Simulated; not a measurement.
LuAs:

```xyz
2
Lattice="0.0000 2.8382 2.8382 2.8382 0.0000 2.8382 2.8382 2.8382 0.0000" Properties=species:S:1:pos:R:3 pbc="T T T"
Lu    2.8382    2.8382    2.8382
As    0.0000    0.0000    0.0000
```

The cell is a database's computed one.

```yaml
Program: an electronic-structure code
Task: relaxation of cell and atoms
Functional: RPBE
Dispersion: D3(BJ)
Potentials_or_basis: built-in PAW
Cutoff: "420 eV (not typed: the program's choice for these potentials)"
k_mesh: 8 × 8 × 8
Occupations: fermi-dirac, width 0.05 eV
Spin: no spin polarisation
```

At the start: volume 22.86 Å³/atom.

Question: How do energy, volume and symmetry change on relaxing?

Answer: It ends after 6 steps and the volume is 18.42 Å³/atom (-19.4 %); space group Fm-3m (No. 225, to 0.05 Å).

The path:
| step | energy change (eV) | largest force (eV/Å) | volume (Å³) |
| --- | --- | --- | --- |
| 1 | 0.0000 | 0.0000 | 45.73 |
| 2 | -0.5213 | 0.0000 | 39.36 |
| 3 | -0.5741 | 0.0000 | 36.03 |
| 4 | -0.5807 | 0.0000 | 36.92 |
| 5 | -0.5808 | 0.0000 | 36.84 |
| 6 | -0.5789 | 0.0000 | 36.84 |

Final structure:
```cif
data_structure
_symmetry_space_group_name_H-M 'P 1'
_symmetry_Int_Tables_number 1
_cell_length_a 3.7348
_cell_length_b 3.7348
_cell_length_c 3.7348
_cell_angle_alpha 60.000
_cell_angle_beta 60.000
_cell_angle_gamma 60.000
_cell_volume 36.84
loop_
_atom_site_label
_atom_site_type_symbol
_atom_site_fract_x
_atom_site_fract_y
_atom_site_fract_z
_atom_site_occupancy
Lu1 Lu 0.50000 0.50000 0.50000 1
As1 As 0.00000 0.00000 0.00000 1
```

Caveat: the volume moved by over 15 %; the plane-wave basis is chosen anew once the cell has moved, so the energies of steps on either side of that aren't comparable; the PAW data sets come from PBE, with cores solved anew for the run's functional, which leaves a small shift of forces and pressure.

The RPBE+D3(BJ) cell relaxation behind this (2 atoms in its input) took 6.5 s on 2 threads of Arm Neoverse V1, with a peak memory of 0.35 GiB. Command: `dft run input.yaml --threads 2 --pin off --max-ram 5632MiB --backend cpu --events-out ev --progress --plain --runs-dir out`. The host was shared, so the time is rough. The program was a development build.
